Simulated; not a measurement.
# B2H6 on Si (111), part 4 of 4

The task, for Si: adsorb B2H6 from several starts and take the binding apart.

DFT PBE+D3(BJ), scalar-relativistic, plane waves, PAW. Earlier steps stand in the parts before.

## Step 5: The slab alone, frozen as in the lowest end

Contents of input.yaml:

```yaml
crystal:
  lattice:
    - [7.6671877233, 0.0, 0.0]
    - [-3.8335938617, 6.639979344, 0.0]
    - [0.0, 0.0, 27.4426453509]
  atoms:
    - { symbol: Si, position: [0.6666666667, 0.3333333333, 0.3439901613] }
    - { symbol: Si, position: [0.6666666667, 0.8333333333, 0.3439901613] }
    - { symbol: Si, position: [0.1666666667, 0.3333333333, 0.3439901613] }
    - { symbol: Si, position: [0.1666666667, 0.8333333333, 0.3439901613] }
    - { symbol: Si, position: [0.5, 0.5, 0.3725052355] }
    - { symbol: Si, position: [0.5, 0.0, 0.3725052355] }
    - { symbol: Si, position: [0.0, 0.5, 0.3725052355] }
    - { symbol: Si, position: [0.0, 0.0, 0.3725052355] }
    - { symbol: Si, position: [-3.31685e-05, 0.4999915621, 0.4580112445] }
    - { symbol: Si, position: [-9.93801e-05, -0.0001447476, 0.457814456] }
    - { symbol: Si, position: [0.4995923783, 0.4998571423, 0.4580051506] }
    - { symbol: Si, position: [0.4996854868, -0.000470755, 0.458011932] }
    - { symbol: Si, position: [0.8330815516, 0.6666657484, 0.4858986211] }
    - { symbol: Si, position: [0.8332330388, 0.1664102087, 0.4859022232] }
    - { symbol: Si, position: [0.3330462446, 0.6663951668, 0.4863402386] }
    - { symbol: Si, position: [0.3330748222, 0.166365159, 0.4859493945] }
    - { symbol: H, position: [0.6666110421, 0.3332360724, 0.2892358923] }
    - { symbol: H, position: [0.6665329523, 0.8332123333, 0.2892334363] }
    - { symbol: H, position: [0.1666656627, 0.3334521018, 0.2892334166] }
    - { symbol: H, position: [0.1666873256, 0.8332157086, 0.2892348636] }
    - { symbol: Cl, position: [0.8342457529, 0.6691419436, 0.5613423995] }
    - { symbol: Cl, position: [0.8347662319, 0.1647064526, 0.5613913115] }
    - { symbol: Cl, position: [0.3327172511, 0.6660401478, 0.5617420345] }
    - { symbol: Cl, position: [0.3305076816, 0.1648937577, 0.56139076] }
basis:
  ecutwfc: 420
kpoints:
  mp_grid: { grid: [3, 3, 1] }
hamiltonian:
  xc: pbe
  dispersion: d3bj
scf:
  occupations: { method: gaussian, width: 0.05 }
output:
  forces: true
  eigenvalues: true
  write_density: true
  volumetric_format: npy
efield:
  axis: 3
  dipole_correction: true
  ramp_width: 0.04
```

Command:

```bash
$ dft run input.yaml --threads 4 --pin off --max-ram 10240MiB --backend cpu --events-out ev --progress --plain --runs-dir out
```

The log of the run:

```text
Warning: RAYON_NUM_THREADS=4 ignored (pool sized by the plan → 4); use --threads N
Engine: dft, x86_64-unknown-linux-gnu
Pseudopotentials: kind: paw
Pseudopotential: Si, paw, valence charge 4, recommended cutoff 420 eV (normal), Si.paw
Pseudopotential: H, paw, valence charge 1, recommended cutoff 420 eV (normal), H.paw
Pseudopotential: Cl, paw, valence charge 7, recommended cutoff 420 eV (normal), Cl.paw
Functional definition: PBE
  parameter kappa = 0.804
  parameter beta = 0.06672455060314922
  exchange = pbe_x(kappa = kappa, mu = beta*pi^2/3)
  correlation = pbe_c(beta = beta)
Crystal: 24 atoms, lattice volume = 1397.104 Å³
Basis set: ecut = 420 eV, 27241 PW (Γ), exchange–correlation on 108×108×384 points (8 copies of the dense FFT grid, shifted against one another)
Bands: 72, of which v1, the nominal top of the filled ones, is band 48 counted from 1 (47 counted from 0)
Symmetry: 1 space group operations
Space group: P1 (ITA 1), of the structure as read, at distance tolerance 1.1e-4 Å
k-points: 5 of 9 (time reversal used)
Non-local potential: Si, projectors of the file, l = 0: 2, l = 1: 2, l = 2: 2
Non-local potential: H, projectors of the file, l = 0: 2, l = 1: 1
Non-local potential: Cl, projectors of the file, l = 0: 2, l = 1: 2, l = 2: 2
PAW form: soft (Blöchl's): semilocal exchange-correlation on the pseudo side does not see the compensation charge
PAW one-centre angular grid: Si, 110 points (default); XC on 64 Gauss nodes
PAW one-centre angular grid: H, 110 points (default); XC on 64 Gauss nodes
PAW one-centre angular grid: Cl, 110 points (default); XC on 64 Gauss nodes
Initial density: superposition of atomic densities (neutral atoms: chi_scale 0, normalization atom), corrected by the library's trained network
Initial wavefunctions: pseudopotential atomic-orbital guess
Functional: x = pbe(κ = 0.804, μ = 0.2195149727645171), c = pbe(β = 0.06672455060314922)
SCF iter   1: F=—  HF=-14563.995041 eV  |F-HF|=—  |Δ(HF+E_count)|=         —  Δρ=1.51e-3  dr2=2.24e-1  ethr=1.77e-3  p=-0.401 e·Å  D=-5.19e-2 V/Å  ΔV_dip=1.43 eV  dr2_dipole=3.23e-2  V_vac-E_F(+/−)=5.16/3.73 eV  ⟨swp⟩=8.2  Hψ=2034  notcnv=0  defer=5
efield: sawtooth ramp at fractional position 0.9055 (placed from the atoms, in the widest stretch of the axis that holds none; the zero of the levels goes with the place), width 0.0400; the density the first Hamiltonian is built on has a dipole p = -0.401 e·Å; the dipole correction subtracts the counter field D = -5.19e-2 V/Å, which shifts the + side's vacuum level by +1.43 eV against the − side's; the planar-averaged density in the ramp window peaks in size at 1.1e-6 e/Å³
preconditioner: auto → Resta (q_TF=auto, 1.746 Å⁻¹)  ε∞=2.2  [insulator: Δε(μ)=1.231 eV  Ē_g=8.989 eV  σ=0.050 eV  W_gap=1.00  n_scr=122 (ndim 8)  ℏωp=9.7 eV  f_vac=0.631  D(μ)=0.00/eV (n_scr^D=0)  ε∞_Penn≈2.2  vacuum switching on, ρ_ref=5.9e-3 e/Å³]
SCF iter   2: F=—  HF=-14563.971686 eV  |F-HF|=—  |Δ(HF+E_count)|=   2.34e-2  Δρ=8.68e-4  dr2=9.35e-2  ethr=2.34e-4  p=-0.235 e·Å  D=-3.04e-2 V/Å  ΔV_dip=0.84 eV  dr2_dipole=2.43e-2  V_vac-E_F(+/−)=5.06/4.23 eV  ⟨swp⟩=3.2  Hψ=535  notcnv=0  defer=90
SCF iter   3: F=—  HF=-14563.957893 eV  |F-HF|=—  |Δ(HF+E_count)|=   1.38e-2  Δρ=3.84e-4  dr2=3.45e-3  ethr=9.74e-5  p=-0.321 e·Å  D=-4.16e-2 V/Å  ΔV_dip=1.14 eV  dr2_dipole=6.82e-4  V_vac-E_F(+/−)=5.18/4.04 eV  ⟨swp⟩=2.4  Hψ=413  notcnv=0  defer=90
SCF iter   4: F=—  HF=-14563.958718 eV  |F-HF|=—  |Δ(HF+E_count)|=   8.25e-4  Δρ=2.04e-4  dr2=7.71e-4  ethr=3.59e-6  p=-0.305 e·Å  D=-3.95e-2 V/Å  ΔV_dip=1.09 eV  dr2_dipole=3.28e-6  V_vac-E_F(+/−)=5.16/4.07 eV  ⟨swp⟩=2.2  Hψ=490  notcnv=0  defer=90
SCF iter   5: F=—  HF=-14563.959458 eV  |F-HF|=—  |Δ(HF+E_count)|=   7.40e-4  Δρ=4.15e-5  dr2=3.27e-5  ethr=8.04e-7  p=-0.304 e·Å  D=-3.94e-2 V/Å  ΔV_dip=1.08 eV  dr2_dipole=3.17e-6  V_vac-E_F(+/−)=5.17/4.09 eV  ⟨swp⟩=2.0  Hψ=468  notcnv=0  defer=90
SCF iter   6: F=—  HF=-14563.959551 eV  |F-HF|=—  |Δ(HF+E_count)|=   9.29e-5  Δρ=1.56e-5  dr2=3.66e-6  ethr=3.41e-8  p=-0.303 e·Å  D=-3.92e-2 V/Å  ΔV_dip=1.08 eV  dr2_dipole=1.17e-7  V_vac-E_F(+/−)=5.17/4.09 eV  ⟨swp⟩=2.0  Hψ=548  notcnv=0  defer=90
SCF iter   7: F=—  HF=-14563.959555 eV  |F-HF|=—  |Δ(HF+E_count)|=   4.94e-6  Δρ=2.29e-6  dr2=1.50e-7  ethr=3.81e-9  p=-0.303 e·Å  D=-3.92e-2 V/Å  ΔV_dip=1.08 eV  dr2_dipole=3.62e-9  V_vac-E_F(+/−)=5.17/4.09 eV  ⟨swp⟩=2.0  Hψ=491  notcnv=0  defer=90
SCF iter   8: F=-14563.959556 eV  HF=-14563.959556 eV  |F-HF|=7.28e-9  |Δ(HF+E_count)|=   7.70e-8  Δρ=8.32e-7  dr2=1.05e-8  ethr=1.04e-10  p=-0.303 e·Å  D=-3.92e-2 V/Å  ΔV_dip=1.08 eV  dr2_dipole=5.22e-11  V_vac-E_F(+/−)=5.17/4.09 eV  ⟨swp⟩=16.8  Hψ=2657  notcnv=0
SCF 1 converged in 8 iterations: F = -14563.959556 eV  dr2 = 1.05e-8
SCF converged after 8 iterations
Free energy (F): -14563.959556 eV
Harris-Foulkes:  -14563.959556 eV  (|F-HF|=7.28e-9)
Internal energy: -14563.959556 eV  (E = F + TS)
E sigma→0 (E₀):  -14563.959556 eV
Fermi energy:    -1.380639 eV
Dipole field:    D = -0.039226 V/Å  (p = -0.302860 e·Å, saw-weighted, corrected)
Work function:   Φ+ = 5.1655 eV   Φ− = 4.0890 eV
Levels:          The Fermi level and band energies are counted from a zero that moves with the ramp; work functions are not
--- Per-component energies (eV) ---
  E_band       = -721.702888
  E_kinetic    = 1346.420155
  E_local      = -37098.190514  (includes V_loc(G=0)·N_el)
  E_nonlocal   = 535.619846
  E_hartree    = 17900.750176
  E_xc         = -1345.805792
  E_vxc        = -1279.804530  (∫ρ·V_xc dr)
  E_paw        = -10844.285658  (= ΣΔE_a)
  E_vpaw       = -30.053788  (= ΣTr[D̂ρ^β])
  E_aug_tail   = -0.004421  (compensation charges beyond the density's cutoff)
  E_efield     = 0.005940  (sawtooth field / dipole correction)
  E_vefield    = 2.809451  (∫n·V_field dr)
  E_ewald      = 14946.128182
  E_disp       = -4.597469  (pairwise vdW)
  E_smearing   = -0.000000  (= −TS)
  E_closure    = 0.000000  (closes the sum)
  Σ components = -14563.959556   (vs F -14563.959556, Δ=0.00e0)
--- Forces (eV/Å), atoms counted from 1 ---
  atom   1  Si     0.00065883     0.00017399     0.14820918
  atom   2  Si     0.00238717     0.00141559     0.13713671
  atom   3  Si     0.00000020    -0.00221412     0.13576343
  atom   4  Si    -0.00254288     0.00116446     0.13628278
  atom   5  Si    -0.00873357     0.00142170    -0.13450967
  atom   6  Si    -0.00082508    -0.00959790    -0.13285902
  atom   7  Si     0.00573594     0.00242658    -0.13256897
  atom   8  Si     0.00122534    -0.00083171    -0.17662612
  atom   9  Si    -0.00093539    -0.00242004     0.00045179
  atom  10  Si    -0.00205702     0.00334694    -0.00038892
  atom  11  Si     0.00211902     0.00002956     0.00120510
  atom  12  Si     0.00252466     0.00230256     0.00250337
  atom  13  Si     0.00332548     0.00769323     0.00994578
  atom  14  Si     0.01094845    -0.00566547     0.02510945
  atom  15  Si    -0.00151795     0.00021037    -0.03607237
  atom  16  Si    -0.01109845    -0.00538822     0.00539208
  atom  17  H     -0.00042757     0.00014649    -0.00077967
  atom  18  H     -0.00077929    -0.00033226    -0.00069728
  atom  19  H      0.00006239     0.00035152    -0.00086106
  atom  20  H      0.00077325    -0.00029264    -0.00151303
  atom  21  Cl     0.00132848    -0.02796728     0.01047389
  atom  22  Cl    -0.02798823     0.01647617    -0.00952680
  atom  23  Cl     0.00150139     0.00256479     0.00559860
  atom  24  Cl     0.02431475     0.01498588     0.00832232
  max |Σ_I F_I| component: 8.41e-6 eV/Å
--- Band table (eV; the first three rows and the last of 5) ---
  k-point 0: bands = ["-17.6879", "-17.4497", "-17.4401", "-17.4350", "-13.3569", "-12.1700", "-11.2205", "-11.2182", "-11.2174", "-10.4183", "-10.4175", "-10.4168", "-9.3149", "-9.3101", "-9.3088", "-8.6467", "-8.6456", "-8.6409", "-8.4015", "-6.9033", "-6.5546", "-6.5467", "-6.5439", "-6.0810", "-6.0799", "-6.0795", "-5.4184", "-5.4119", "-5.4116", "-5.1085", "-5.1071", "-5.1068", "-4.5072", "-4.5068", "-4.2732", "-4.0900", "-4.0900", "-4.0897", "-4.0896", "-4.0891", "-4.0817", "-3.1597", "-3.1566", "-3.1564", "-2.6734", "-2.6727", "-2.0002", "-1.9994", "-0.7618", "-0.7612", "-0.7542", "-0.1909", "-0.0881", "-0.0782", "-0.0777", "0.2182", "0.2764", "0.2771", "0.2773", "1.3161", "1.3178", "1.3863", "1.3874", "1.4006", "1.5542", "1.6224", "1.6238", "2.4225", "2.7985", "2.7988", "2.8060", "3.1112"]
  k-point 1: bands = ["-17.6285", "-17.5055", "-17.4464", "-17.4372", "-13.0449", "-12.1542", "-11.8712", "-11.3641", "-11.3626", "-11.0372", "-10.3641", "-10.3628", "-9.2118", "-9.2085", "-8.6111", "-8.3204", "-8.2010", "-8.1989", "-7.5018", "-6.8947", "-6.5299", "-6.5241", "-6.4490", "-5.9433", "-5.9323", "-5.7693", "-5.7555", "-5.7534", "-5.2919", "-5.2793", "-5.2096", "-5.1347", "-4.9596", "-4.8889", "-4.8877", "-4.6580", "-4.5902", "-4.1140", "-4.1055", "-4.0700", "-3.9451", "-3.8520", "-3.7683", "-3.7665", "-3.4307", "-3.2031", "-2.9450", "-2.3823", "-0.6155", "0.1070", "0.1997", "0.2613", "0.2706", "0.7564", "0.9586", "1.0507", "1.1077", "1.1135", "1.4223", "1.4307", "1.5074", "1.8628", "1.8639", "2.0358", "2.0388", "2.0513", "2.1984", "2.4991", "2.8251", "2.8493", "2.9434", "2.9728"]
  k-point 2: bands = ["-17.6285", "-17.5054", "-17.4472", "-17.4366", "-13.0449", "-12.1541", "-11.8712", "-11.3640", "-11.3630", "-11.0373", "-10.3641", "-10.3626", "-9.2113", "-9.2075", "-8.6117", "-8.3204", "-8.2015", "-8.1993", "-7.5013", "-6.8947", "-6.5304", "-6.5234", "-6.4497", "-5.9441", "-5.9322", "-5.7684", "-5.7561", "-5.7535", "-5.2916", "-5.2786", "-5.2101", "-5.1349", "-4.9594", "-4.8887", "-4.8878", "-4.6577", "-4.5903", "-4.1157", "-4.1057", "-4.0702", "-3.9451", "-3.8519", "-3.7670", "-3.7654", "-3.4303", "-3.2029", "-2.9451", "-2.3826", "-0.6148", "0.1084", "0.2000", "0.2595", "0.2708", "0.7572", "0.9587", "1.0489", "1.1075", "1.1137", "1.4195", "1.4298", "1.5068", "1.8654", "1.8671", "2.0353", "2.0386", "2.0502", "2.1966", "2.4995", "2.8246", "2.8505", "2.9438", "2.9744"]
  k-point 4: bands = ["-17.6285", "-17.5059", "-17.4426", "-17.4406", "-13.0449", "-12.1541", "-11.8712", "-11.3642", "-11.3626", "-11.0372", "-10.3638", "-10.3629", "-9.2111", "-9.2084", "-8.6114", "-8.3204", "-8.2009", "-8.1992", "-7.5017", "-6.8947", "-6.5290", "-6.5254", "-6.4493", "-5.9428", "-5.9333", "-5.7691", "-5.7549", "-5.7542", "-5.2917", "-5.2787", "-5.2100", "-5.1344", "-4.9593", "-4.8888", "-4.8880", "-4.6577", "-4.5902", "-4.1148", "-4.1058", "-4.0701", "-3.9454", "-3.8521", "-3.7670", "-3.7658", "-3.4303", "-3.2031", "-2.9452", "-2.3826", "-0.6149", "0.1082", "0.1998", "0.2591", "0.2705", "0.7569", "0.9595", "1.0490", "1.1080", "1.1135", "1.4213", "1.4297", "1.5061", "1.8646", "1.8661", "2.0358", "2.0387", "2.0509", "2.1976", "2.4994", "2.8249", "2.8498", "2.9440", "2.9736"]
```

Wall time 15 s (4 threads of Intel Xeon Platinum 8488C (Sapphire Rapids), shared host); peak memory 2.4 GiB.

Read from this run: gap on the mesh 1.24 eV; ionisation potential 5.78 eV (top face), 4.71 eV (bottom face); electron affinity 4.55 eV (top face), 3.47 eV (bottom face); dipole along +c -0.303 e·Å per cell.

Density in a lattice plane of the grid's cell (edges 7.67 and 27.44 Å, at 0.165 of the third edge), which holds Si and Cl. It is the smooth density of the valence electrons, not physical close to the nuclei.

Ten even steps from ' ' (0.00 e/Å³) to '@' (1.21 e/Å³):
```
            
            
            
            
            
            
            
    ::    ::
....@@....@@
............
............
            
::::  ::::  
            
            
            
            
            
            
            
```
Columns run along the first of these edges and rows up along the second, over one cell in 6 and 20 even steps from the bottom left corner. Atoms in the plane (fractional): Si at (0.83, 0.49), Si at (0.33, 0.49), Cl at (0.83, 0.56), Cl at (0.33, 0.56).

## Step 6: The molecules alone, frozen as adsorbed

Contents of input.yaml:

```yaml
crystal:
  lattice:
    - [7.6671877233, 0.0, 0.0]
    - [-3.8335938617, 6.639979344, 0.0]
    - [0.0, 0.0, 27.4426453509]
  atoms:
    - { symbol: B, position: [0.8229122563, 0.4044009959, 0.6757660016] }
    - { symbol: B, position: [0.5613482223, 0.3008139631, 0.6743671076] }
    - { symbol: H, position: [0.6933182778, 0.3386524672, 0.6394207073] }
    - { symbol: H, position: [0.6905946623, 0.3659817484, 0.7108209491] }
    - { symbol: H, position: [0.8913420639, 0.2953454383, 0.6803405158] }
    - { symbol: H, position: [0.9293673445, 0.5827363871, 0.6720388665] }
    - { symbol: H, position: [0.4548121673, 0.1223768234, 0.6779230459] }
    - { symbol: H, position: [0.4930831939, 0.4099264471, 0.6696002164] }
basis:
  ecutwfc: 420
kpoints:
  mp_grid: { grid: [3, 3, 1] }
hamiltonian:
  xc: pbe
  dispersion: d3bj
scf:
  occupations: { method: gaussian, width: 0.05 }
output:
  forces: true
  eigenvalues: true
  write_density: true
  volumetric_format: npy
efield:
  axis: 3
  dipole_correction: true
  ramp_width: 0.04
```

Command:

```bash
$ dft run input.yaml --threads 4 --pin off --max-ram 10240MiB --backend cpu --events-out ev --progress --plain --runs-dir out
```

The log of the run, shortened:

```text
Warning: RAYON_NUM_THREADS=4 ignored (pool sized by the plan → 4); use --threads N
[...]
[... 4 set-up lines as earlier in the session ...]
[...]
Crystal: 8 atoms, lattice volume = 1397.104 Å³
[...]
  atom   4  H      0.01032777     0.00564265    -0.00990219
  atom   5  H      0.00581425    -0.01271466     0.00664297
  atom   6  H     -0.01178089     0.00113851     0.00348820
  atom   7  H      0.00733679     0.00568356     0.00850576
  atom   8  H     -0.00695658     0.01300076     0.00756002
[...]
--- Band table (eV; the first three rows and the last of 5) ---
  k-point 0: bands = ["-16.2546", "-10.8409", "-10.3643", "-9.0549", "-8.7440", "-7.4854", "-1.6351", "-0.4770", "0.0730", "0.2547", "0.5982", "0.6516", "0.9317", "1.6228"]
[...]
```

Wall time 5.7 s (4 threads of Intel Xeon Platinum 8488C (Sapphire Rapids), shared host); peak memory 1.3 GiB.

## Step 7: Adsorption of B2H6

E_ads counts per molecule from the clean slab and the free B2H6 (-407.415 eV, relaxed alone in a box); negative means bound. The cell holds 1 on 50.9 Å².

| site | start | E_ads (eV) | lowest atom over the slab (Å) | shortest contact (Å) | Δφ, top (eV) | pieces |
| --- | --- | --- | --- | --- | --- | --- |
| top Cl | tilted | -0.19 | 2.13 | H–Cl 3.00 | n/a | B2H6 |
| hollow Cl-Cl-Cl | upright | -0.11 | 2.46 | H–Cl 3.08 | n/a | B2H6 |

Electrons gained per Å of height when slab and molecule meet (whole less frozen parts); the plane midway between them lies at 16.5 Å:

| z (Å) | Δn (e/Å) |
| --- | --- |
| 0.0 | 0.000 |
| 0.7 | 0.000 |
| 1.4 | 0.000 |
| 2.1 | 0.000 |
| 2.9 | 0.000 |
| 3.4 | 0.000 |
| 4.1 | 0.000 |
| 4.9 | 0.000 |
| 5.6 | 0.000 |
| 6.3 | 0.000 |
| 7.0 | 0.000 |
| 7.7 | 0.000 |
| 8.4 | 0.000 |
| 9.1 | 0.000 |
| 9.9 | 0.000 |
| 10.4 | 0.000 |
| 11.1 | 0.000 |
| 11.9 | 0.000 |
| 12.6 | 0.000 |
| 13.3 | 0.000 |
| 14.0 | 0.004 |
| 14.7 | -0.001 |
| 15.4 | 0.004 |
| 16.2 | -0.005 |
| 16.9 | -0.007 |
| 17.4 | -0.006 |
| 18.2 | 0.006 |
| 18.9 | -0.001 |
| 19.6 | 0.003 |
| 20.3 | 0.001 |
| 21.0 | 0.000 |
| 21.7 | 0.000 |
| 22.4 | 0.000 |
| 23.2 | 0.000 |
| 23.9 | 0.000 |
| 24.4 | 0.000 |
| 25.2 | 0.000 |
| 25.9 | 0.000 |
| 26.6 | 0.000 |
| 27.3 | 0.000 |

## Step 8: Summary of results

The summary covers parts 1 to 4.

| quantity | value |
| --- | --- |
| B2H6: lowest end | E_ads -0.19 eV, tilted start over top Cl |
| interaction of the frozen parts | -0.19 eV a cell |
| cost of deforming the slab | 0.00 eV |
| cost of deforming and crowding the molecules | -0.01 eV |
| electrons moved above the midplane | -0.002 |

B2H6 binds with 0.19 eV a molecule at best, which is physisorption. In all 0.04 electrons are rearranged, and 0.00 cross the midplane towards the slab.
